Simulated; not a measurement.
**BH4ISi: single points with varied inputs**

How do the results and run time of BH4ISi respond when the settings are drawn wide?

The runs use an electronic-structure code, Gaussian basis; the settings change from run to run.

## (1) The molecule

The structure was relaxed beforehand with PBE0-D4 in a triple-zeta def2 set. I takes a core potential in def2 sets; no spin-orbit term is included.

SMILES `[SiH3]BI`, 7 atoms, charge 0, spin multiplicity 1.

Atoms are counted from 1 here; the program's logs count them from 0.

Bond lengths: Si1–B2 2.009 Å, Si1–H4 1.489 Å, Si1–H5 1.489 Å, Si1–H6 1.488 Å, B2–I3 2.109 Å, B2–H7 1.191 Å. Angles: B2–Si1–H4 109.2°, B2–Si1–H5 108.7°, B2–Si1–H6 113.1°, H4–Si1–H5 108.2°, H4–Si1–H6 108.8°, H5–Si1–H6 108.7°, Si1–B2–I3 118.2°, Si1–B2–H7 127.0°, I3–B2–H7 114.8°.

## (2) BLYP/def2-TZVP

Options: D3(BJ) with three-body dispersion, high accuracy.

Input file in.yaml:

```yaml
crystal:
  periodic: [false, false, false]
  atoms:
    - {symbol: Si, position_ang: [-0.704693, 0.490888, -0.213454]}
    - {symbol: B, position_ang: [0.848071, -0.530635, 0.549821]}
    - {symbol: I, position_ang: [1.991086, -1.728200, -0.756793]}
    - {symbol: H, position_ang: [-1.637749, -0.461427, -0.876121]}
    - {symbol: H, position_ang: [-0.193987, 1.436124, -1.244891]}
    - {symbol: H, position_ang: [-1.455482, 1.263636, 0.812669]}
    - {symbol: H, position_ang: [1.214155, -0.538387, 1.683068]}
basis:
  gaussian: {orbitals: def2-TZVP}
hamiltonian: {xc: {name: BLYP}, dispersion: d3bjatm}
accuracy: high
output: {forces: true}
```

Started as:

```console
$ dft run in.yaml --threads 2 --pin off --events-out ev --progress --plain --max-ram 4352MiB
```

The log of the run (excerpt; [...] marks lines left out):

```text
Functional definition: BLYP
  name "BLYP"
  cite "Becke, Phys. Rev. A 38, 3098 (1988) doi:10.1103/PhysRevA.38.3098"
  cite "Lee, Yang & Parr, Phys. Rev. B 37, 785 (1988) doi:10.1103/PhysRevB.37.785"
[...]
2604 factors; integrals over basis functions are off by at most 3.9e-9 eV
[...]
mean field -16718.22126154 eV, -614.3832993441 hartree, gradient 4.8e-8 eV, S^2 0.000000; 0 other end points of the search recorded, 0 dependent functions left out
[...]
reference -16718.22131591 eV, -614.3833013423 hartree; 24, 24 occupied and 118, 118 virtual orbitals, 2604 factors
Total energy: -16718.57693492 eV, -614.3963700999 hartree
Atom 0 at    -0.704693     0.490888    -0.213454 Å, force     0.009252     0.002525     0.052394 eV/Å
Atom 1 at     0.848071    -0.530635     0.549821 Å, force    -0.181399     0.199990     0.252629 eV/Å
Atom 2 at     1.991086    -1.728200    -0.756793 Å, force     0.258136    -0.262063    -0.256981 eV/Å
Atom 3 at    -1.637749    -0.461427    -0.876121 Å, force    -0.044485    -0.024313    -0.036599 eV/Å
Atom 4 at    -0.193987     1.436124    -1.244891 Å, force     0.003800     0.040591    -0.048885 eV/Å
Atom 5 at    -1.455482     1.263636     0.812669 Å, force    -0.042020     0.037899     0.031104 eV/Å
Atom 6 at     1.214155    -0.538387     1.683068 Å, force    -0.003284     0.005371     0.006338 eV/Å
Dipole moment:     0.020748    -0.007265     0.042511 e Å
```

It took 7.5 s on 2 threads of Arm Neoverse V2, shared host; peak memory 0.45 GiB.

Largest force 0.449 eV/Å, dipole 0.23 D.

## (3) wB97/def2-TZVPD

Set apart from the defaults: charge +1, multiplicity 2, a grid of angular degree 23.

in.yaml, as its differences from that of step 2:

```diff
@@ -11,5 +11,6 @@
 basis:
-  gaussian: {orbitals: def2-TZVP}
-hamiltonian: {xc: {name: BLYP}, dispersion: d3bjatm}
-accuracy: high
+  gaussian: {orbitals: def2-TZVPD, final_grid: {core_spheres: 8, valence_spheres: 7, degree: 23}}
+total_charge: 1
+magnetization: {spin_polarized: true, initial_magnetization: 1}
+hamiltonian: {xc: {name: wB97}}
 output: {forces: true}
```

Launched as before.

The log of the run (excerpt; [...] marks lines left out):

```text
Functional definition: wB97
  name "wB97"
  cite "Chai & Head-Gordon, J. Chem. Phys. 128, 084106 (2008) doi:10.1063/1.2834918"
  cite "Becke, J. Chem. Phys. 107, 8554 (1997) doi:10.1063/1.475007"
[...]
  # The coefficients of nought are those of the uniform gas.
[...]
      + integral(e_c_pw_opposite_spin*poly(b97_u_opposite, 1, cos1, cos2, cos3, cos4))
1058 factors; their error is unknown
517 factors; integrals over basis functions are off by at most 3.5e-5 eV
[...]
mean field -16711.59071361 eV, -614.1396312023 hartree, gradient 3.3e-6 eV, S^2 0.756074; 2 other end points of the search recorded, 0 dependent functions left out
[...]
reference -16711.59070408 eV, -614.1396308521 hartree; 24, 23 occupied and 151, 152 virtual orbitals, 1058 factors
Total energy: -16711.59070408 eV, -614.1396308521 hartree
Atom 0 at    -0.704693     0.490888    -0.213454 Å, force    -1.423762     0.932503    -0.723522 eV/Å
Atom 1 at     0.848071    -0.530635     0.549821 Å, force     0.756733    -0.580487    -0.008375 eV/Å
Atom 2 at     1.991086    -1.728200    -0.756793 Å, force    -0.268698     0.264757     0.251758 eV/Å
Atom 3 at    -1.637749    -0.461427    -0.876121 Å, force     0.308401    -0.120506     0.132273 eV/Å
Atom 4 at    -0.193987     1.436124    -1.244891 Å, force     0.234484    -0.234884     0.157562 eV/Å
Atom 5 at    -1.455482     1.263636     0.812669 Å, force     0.386210    -0.277010     0.112994 eV/Å
Atom 6 at     1.214155    -0.538387     1.683068 Å, force     0.006631     0.015628     0.077312 eV/Å
Dipole moment:    -0.050925     0.092265     0.223715 e Å
```

Run time: 12 s. Hardware: 2 threads of Arm Neoverse V2, shared host; peak memory 0.57 GiB.

Largest force 1.849 eV/Å, ⟨S²⟩ 0.756.

## (4) PBE-QIDH/def2-mTZVP

Options: charge +1, multiplicity 2.

in.yaml, as its differences from that of step 3:

```diff
@@ -11,6 +11,5 @@
 basis:
-  gaussian: {orbitals: def2-TZVPD, final_grid: {core_spheres: 8, valence_spheres: 7, degree: 23}}
+  gaussian: {orbitals: def2-mTZVP}
 total_charge: 1
 magnetization: {spin_polarized: true, initial_magnetization: 1}
-hamiltonian: {xc: {name: wB97}}
-output: {forces: true}
+hamiltonian: {xc: {name: PBE-QIDH}}
```

Same command.

The log of the run (excerpt; [...] marks lines left out):

```text
Functional definition: PBE-QIDH
  name "PBE-QIDH"
  cite "Brémond, Sancho-García, Pérez-Jiménez & Adamo, J. Chem. Phys. 141, 031101 (2014) doi:10.1063/1.4890314"
  cite "Perdew, Burke & Ernzerhof, Phys. Rev. Lett. 77, 3865 (1996) doi:10.1103/PhysRevLett.77.3865"
[...]
836 factors; integrals over basis functions are off by at most 1.0e-3 eV
[...]
mean field -16690.15318399 eV, -613.3518165196 hartree, gradient 7.9e-6 eV, S^2 0.757200; 2 other end points of the search recorded, 0 dependent functions left out
10 core orbitals not correlated: weight in the atoms' cores, before any rotation towards them, 1.000 or more for the frozen orbitals, at most 0.000 for the correlated occupied ones
reference -16690.15319798 eV, -613.3518170336 hartree; 14, 13 occupied and 65, 66 virtual orbitals, 836 factors
second order -9.07029639 eV of doubles, -0.00000000 eV of singles
Total energy: -16693.17663011 eV, -613.4629261151 hartree
```

Run time: 4 s. Hardware: 2 threads of Arm Neoverse V2, shared host.

⟨S²⟩ 0.757.

## (5) wB97X/def2-SVPD

Set apart from the defaults: atoms shaken by 0.03 Å.

Input file in.yaml:

```yaml
crystal:
  periodic: [false, false, false]
  atoms:
    - {symbol: Si, position_ang: [-0.729524, 0.477074, -0.200063]}
    - {symbol: B, position_ang: [0.824047, -0.567099, 0.562875]}
    - {symbol: I, position_ang: [2.016213, -1.719411, -0.759151]}
    - {symbol: H, position_ang: [-1.674240, -0.507336, -0.910451]}
    - {symbol: H, position_ang: [-0.145862, 1.443077, -1.254851]}
    - {symbol: H, position_ang: [-1.379421, 1.302570, 0.775704]}
    - {symbol: H, position_ang: [1.196552, -0.566070, 1.682912]}
basis:
  gaussian: {orbitals: def2-SVPD}
hamiltonian: {xc: {name: wB97X}}
```

The command is unchanged.

The log of the run (excerpt; [...] marks lines left out):

```text
Functional definition: wB97X
  name "wB97X"
  cite "Chai & Head-Gordon, J. Chem. Phys. 128, 084106 (2008) doi:10.1063/1.2834918"
  cite "Becke, J. Chem. Phys. 107, 8554 (1997) doi:10.1063/1.475007"
[...]
  # The coefficients of nought are those of the uniform gas.
[...]
      + exact_x_lr(omega)
[...]
      + integral(e_c_pw_opposite_spin*poly(b97_u_opposite, 1, cos1, cos2, cos3, cos4))
1057 factors; their error is unknown
446 factors; integrals over basis functions are off by at most 3.2e-5 eV
[...]
mean field -16717.64060498 eV, -614.3619606094 hartree, gradient 5.3e-5 eV, S^2 0.000000; 0 other end points of the search recorded, 0 dependent functions left out
reference -16717.64055650 eV, -614.3619588277 hartree; 24, 24 occupied and 87, 87 virtual orbitals, 1057 factors
Total energy: -16717.64055650 eV, -614.3619588277 hartree
```

Wall time 4 s (2 threads of Arm Neoverse V2, shared host).

## (6) wB97/def2-TZVPP

Set apart from the defaults: charge +1, multiplicity 2, atoms shaken by 0.08 Å.

Input file in.yaml:

```yaml
crystal:
  periodic: [false, false, false]
  atoms:
    - {symbol: Si, position_ang: [-0.651567, 0.410591, -0.249139]}
    - {symbol: B, position_ang: [0.869975, -0.401024, 0.557075]}
    - {symbol: I, position_ang: [1.912572, -1.578232, -0.772190]}
    - {symbol: H, position_ang: [-1.805581, -0.491515, -0.948488]}
    - {symbol: H, position_ang: [-0.197954, 1.263391, -1.310233]}
    - {symbol: H, position_ang: [-1.645211, 1.367309, 0.905848]}
    - {symbol: H, position_ang: [1.220446, -0.605621, 1.633050]}
basis:
  gaussian: {orbitals: def2-TZVPP}
total_charge: 1
magnetization: {spin_polarized: true, initial_magnetization: 1}
hamiltonian: {xc: {name: wB97}}
output: {forces: true}
```

Same command.

The log of the run (excerpt; [...] marks lines left out):

```text
Functional definition: wB97
  name "wB97"
  cite "Chai & Head-Gordon, J. Chem. Phys. 128, 084106 (2008) doi:10.1063/1.2834918"
  cite "Becke, J. Chem. Phys. 107, 8554 (1997) doi:10.1063/1.475007"
[...]
  # The coefficients of nought are those of the uniform gas.
[...]
      + integral(e_c_pw_opposite_spin*poly(b97_u_opposite, 1, cos1, cos2, cos3, cos4))
1060 factors; their error is unknown
361 factors; integrals over basis functions are off by at most 1.0e-4 eV
[...]
mean field -16710.34801907 eV, -614.0939630203 hartree, gradient 4.4e-5 eV, S^2 0.758458; 4 other end points of the search recorded, 0 dependent functions left out
[...]
reference -16710.34800786 eV, -614.0939626083 hartree; 24, 23 occupied and 155, 156 virtual orbitals, 1060 factors
Total energy: -16710.34800786 eV, -614.0939626083 hartree
Atom 0 at    -0.651567     0.410591    -0.249139 Å, force    -6.048931     1.974725     0.403039 eV/Å
Atom 1 at     0.869975    -0.401024     0.557075 Å, force     1.083758    -1.504573     0.257848 eV/Å
Atom 2 at     1.912572    -1.578232    -0.772190 Å, force     0.362064    -0.241640    -0.533814 eV/Å
Atom 3 at    -1.805581    -0.491515    -0.948488 Å, force     1.802163     0.555794     0.977126 eV/Å
Atom 4 at    -0.197954     1.263391    -1.310233 Å, force     0.553077     0.549571    -0.543698 eV/Å
Atom 5 at    -1.645211     1.367309     0.905848 Å, force     2.022098    -1.657355    -1.743949 eV/Å
Atom 6 at     1.220446    -0.605621     1.633050 Å, force     0.225770     0.323478     1.183448 eV/Å
Dipole moment:     0.023452     0.059557     0.202721 e Å
```

Wall time 29 s (2 threads of Arm Neoverse V2, shared host); peak memory 0.62 GiB.

Largest force 6.376 eV/Å, ⟨S²⟩ 0.758.

## (7) BLYP/def2-SVP

Options: D3(BJ) with three-body dispersion.

Input file in.yaml:

```yaml
crystal:
  periodic: [false, false, false]
  atoms:
    - {symbol: Si, position_ang: [-0.704693, 0.490888, -0.213454]}
    - {symbol: B, position_ang: [0.848071, -0.530635, 0.549821]}
    - {symbol: I, position_ang: [1.991086, -1.728200, -0.756793]}
    - {symbol: H, position_ang: [-1.637749, -0.461427, -0.876121]}
    - {symbol: H, position_ang: [-0.193987, 1.436124, -1.244891]}
    - {symbol: H, position_ang: [-1.455482, 1.263636, 0.812669]}
    - {symbol: H, position_ang: [1.214155, -0.538387, 1.683068]}
basis:
  gaussian: {orbitals: def2-SVP}
hamiltonian: {xc: {name: BLYP}, dispersion: d3bjatm}
output: {forces: true}
```

Launched as before.

The log of the run (excerpt; [...] marks lines left out):

```text
Functional definition: BLYP
  name "BLYP"
  cite "Becke, Phys. Rev. A 38, 3098 (1988) doi:10.1103/PhysRevA.38.3098"
  cite "Lee, Yang & Parr, Phys. Rev. B 37, 785 (1988) doi:10.1103/PhysRevB.37.785"
[...]
898 factors; their error is unknown
[...]
mean field -16714.25949434 eV, -614.2377070852 hartree, gradient 1.8e-5 eV, S^2 0.000000; 0 other end points of the search recorded, 0 dependent functions left out
[...]
reference -16714.25982126 eV, -614.2377190991 hartree; 24, 24 occupied and 54, 54 virtual orbitals, 898 factors
Total energy: -16714.61544027 eV, -614.2507878567 hartree
Atom 0 at    -0.704693     0.490888    -0.213454 Å, force     0.080222    -0.041289     0.110804 eV/Å
Atom 1 at     0.848071    -0.530635     0.549821 Å, force    -0.269499     0.206649     0.005299 eV/Å
Atom 2 at     1.991086    -1.728200    -0.756793 Å, force     0.337603    -0.345287    -0.349070 eV/Å
Atom 3 at    -1.637749    -0.461427    -0.876121 Å, force    -0.176282    -0.142781    -0.131426 eV/Å
Atom 4 at    -0.193987     1.436124    -1.244891 Å, force     0.060409     0.169990    -0.191658 eV/Å
Atom 5 at    -1.455482     1.263636     0.812669 Å, force    -0.146883     0.143585     0.160045 eV/Å
Atom 6 at     1.214155    -0.538387     1.683068 Å, force     0.114431     0.009133     0.396005 eV/Å
Dipole moment:     0.033194    -0.020150     0.026268 e Å
```

Run time: 0.9 s. Hardware: 2 threads of Arm Neoverse V2, shared host.

Largest force 0.596 eV/Å, dipole 0.23 D.

## (8) wB97X/def2-mTZVP

This run has charge -1, multiplicity 2, restricted open-shell orbitals, atoms shaken by 0.03 Å, finite nuclei, a point charge of 2.00 e beside it.

Input file in.yaml:

```yaml
crystal:
  periodic: [false, false, false]
  atoms:
    - {symbol: Si, position_ang: [-0.682217, 0.489538, -0.182020]}
    - {symbol: B, position_ang: [0.896235, -0.535695, 0.561042]}
    - {symbol: I, position_ang: [1.987286, -1.695530, -0.729180]}
    - {symbol: H, position_ang: [-1.606798, -0.487768, -0.889237]}
    - {symbol: H, position_ang: [-0.202535, 1.400008, -1.267370]}
    - {symbol: H, position_ang: [-1.432099, 1.253122, 0.807208]}
    - {symbol: H, position_ang: [1.210448, -0.511064, 1.633645]}
basis:
  gaussian: {orbitals: def2-mTZVP, nuclear_model: gaussian, point_charges: [{charge: 2.00, position_ang: [4.555, -0.160, -0.562]}]}
total_charge: -1
magnetization: {spin_polarized: false, initial_magnetization: 1}
hamiltonian: {xc: {name: wB97X}}
output: {forces: true}
```

The command is unchanged.

The log of the run (excerpt; [...] marks lines left out):

```text
Functional definition: wB97X
  name "wB97X"
  cite "Chai & Head-Gordon, J. Chem. Phys. 128, 084106 (2008) doi:10.1063/1.2834918"
  cite "Becke, J. Chem. Phys. 107, 8554 (1997) doi:10.1063/1.475007"
[...]
  # The coefficients of nought are those of the uniform gas.
[...]
      + exact_x_lr(omega)
[...]
      + integral(e_c_pw_opposite_spin*poly(b97_u_opposite, 1, cos1, cos2, cos3, cos4))
836 factors; integrals over basis functions are off by at most 9.5e-4 eV
257 factors; integrals over basis functions are off by at most 1.8e-5 eV
[...]
mean field -16730.00114825 eV, -614.8162021963 hartree, gradient 4.8e-6 eV, S^2 0.750000; 2 other end points of the search recorded, 0 dependent functions left out
[...]
reference -16730.00111962 eV, -614.8162011441 hartree; 25, 24 occupied and 64, 65 virtual orbitals, 836 factors
Total energy: -16730.00111962 eV, -614.8162011441 hartree
Atom 0 at    -0.682217     0.489538    -0.182020 Å, force     0.414275    -1.074238    -0.732728 eV/Å
Atom 1 at     0.896235    -0.535695     0.561042 Å, force    -2.170534     0.682664    -1.461055 eV/Å
Atom 2 at     1.987286    -1.695530    -0.729180 Å, force     6.433968     3.259287     0.119885 eV/Å
Atom 3 at    -1.606798    -0.487768    -0.889237 Å, force     0.226045     0.420410     0.262941 eV/Å
Atom 4 at    -0.202535     1.400008    -1.267370 Å, force     0.015604     0.102882     0.071208 eV/Å
Atom 5 at    -1.432099     1.253122     0.807208 Å, force    -0.162063     0.231883     0.343194 eV/Å
Atom 6 at     1.210448    -0.511064     1.633645 Å, force     0.853550    -0.100295     1.988361 eV/Å
Dipole moment:    -1.704306    -0.474472     0.005865 e Å
```

Wall time 19 s (2 threads of Arm Neoverse V2, shared host).

Largest force 7.213 eV/Å.

## (9) BLYP/x2c-TZVPPall

Set apart from the defaults: a grid of angular degree 11, D4 dispersion.

Input file in.yaml:

```yaml
crystal:
  periodic: [false, false, false]
  atoms:
    - {symbol: Si, position_ang: [-0.704693, 0.490888, -0.213454]}
    - {symbol: B, position_ang: [0.848071, -0.530635, 0.549821]}
    - {symbol: I, position_ang: [1.991086, -1.728200, -0.756793]}
    - {symbol: H, position_ang: [-1.637749, -0.461427, -0.876121]}
    - {symbol: H, position_ang: [-0.193987, 1.436124, -1.244891]}
    - {symbol: H, position_ang: [-1.455482, 1.263636, 0.812669]}
    - {symbol: H, position_ang: [1.214155, -0.538387, 1.683068]}
basis:
  gaussian: {orbitals: x2c-TZVPPall, final_grid: {core_spheres: 5, valence_spheres: 4, degree: 11}}
hamiltonian: {xc: {name: BLYP}, dispersion: d4}
```

Same command.

The log of the run:

```text
Functional definition: BLYP
  name "BLYP"
  cite "Becke, Phys. Rev. A 38, 3098 (1988) doi:10.1103/PhysRevA.38.3098"
  cite "Lee, Yang & Parr, Phys. Rev. B 37, 785 (1988) doi:10.1103/PhysRevB.37.785"
  parameter beta = 0.0042
  parameter a = 0.04918
  parameter b = 0.132
  parameter c = 0.2533
  parameter d = 0.349
  exchange = b88_x(beta = beta)
  correlation = lyp_c(a = a, b = b, c = c, d = d)
1199 factors; their error is unknown
mean field evaluation 1: about -202264.1129 eV, gradient 5.0e1 eV
mean field evaluation 2: about -202249.6970 eV, gradient 8.4e1 eV
mean field evaluation 4: about -202272.2940 eV, gradient 6.5e0 eV
mean field evaluation 8: about -202272.4170 eV, gradient 5.2e-1 eV
mean field evaluation 16: about -202272.3976 eV, gradient 7.8e-4 eV
mean field -202272.39758119 eV, -7433.3735059533 hartree, gradient 5.0e-5 eV, S^2 0.000000; 0 other end points of the search recorded, 0 dependent functions left out
reference -202272.39787107 eV, -7433.3735166063 hartree; 38, 38 occupied and 151, 151 virtual orbitals, 1199 factors
Total energy: -202272.72070196 eV, -7433.3853804228 hartree
Relativity: scalar
```

Run time: 1.4 s. Hardware: 2 threads of Arm Neoverse V2, shared host.

## (10) All runs side by side

| level | charge | multiplicity | geometry | functions | energy (eV) | time |
| --- | --- | --- | --- | --- | --- | --- |
| BLYP/def2-TZVP | 0 | 1 | relaxed | 142 | -16718.577 | 7.5 s |
| wB97/def2-TZVPD | 1 | 2 | relaxed | 175 | -16711.591 | 12 s |
| PBE-QIDH/def2-mTZVP | 1 | 2 | relaxed | 89 | -16693.177 | 4 s |
| wB97X/def2-SVPD | 0 | 1 | shaken | 111 | -16717.641 | 4 s |
| wB97/def2-TZVPP | 1 | 2 | shaken | 179 | -16710.348 | 29 s |
| BLYP/def2-SVP | 0 | 1 | relaxed | 78 | -16714.615 | 0.9 s |
| wB97X/def2-mTZVP | -1 | 2 | shaken, point charge | 89 | -16730.001 | 19 s |
| BLYP/x2c-TZVPPall | 0 | 1 | relaxed | 189 | -202272.721 | 1.4 s |

## (11) Summary of results

| quantity | value |
| --- | --- |
| runs | 8 |
| quickest | BLYP/def2-SVP, 0.9 s |
| slowest | wB97/def2-TZVPP, 29 s |
| spread of total energies, same state and geometry | 185558.1 eV |
| dipole, same state and geometry | 0.23 to 0.23 D |

What this shows: Run time spans a factor of 32, from BLYP/def2-SVP to wB97/def2-TZVPP. The jobs differ in tasks and options as well as level. The totals spread over 185558 eV; they can't be compared across methods or bases. Some of these runs are scalar-relativistic and others not, which shifts the totals of all-electron atoms past neon by eV; core potentials, where a basis has them, take the core out of the total altogether. At the PBE0-D4/def2-TZVP geometry and in the same state, runs without warnings or point charges leave forces up to 0.60 eV/Å (BLYP/def2-SVP).
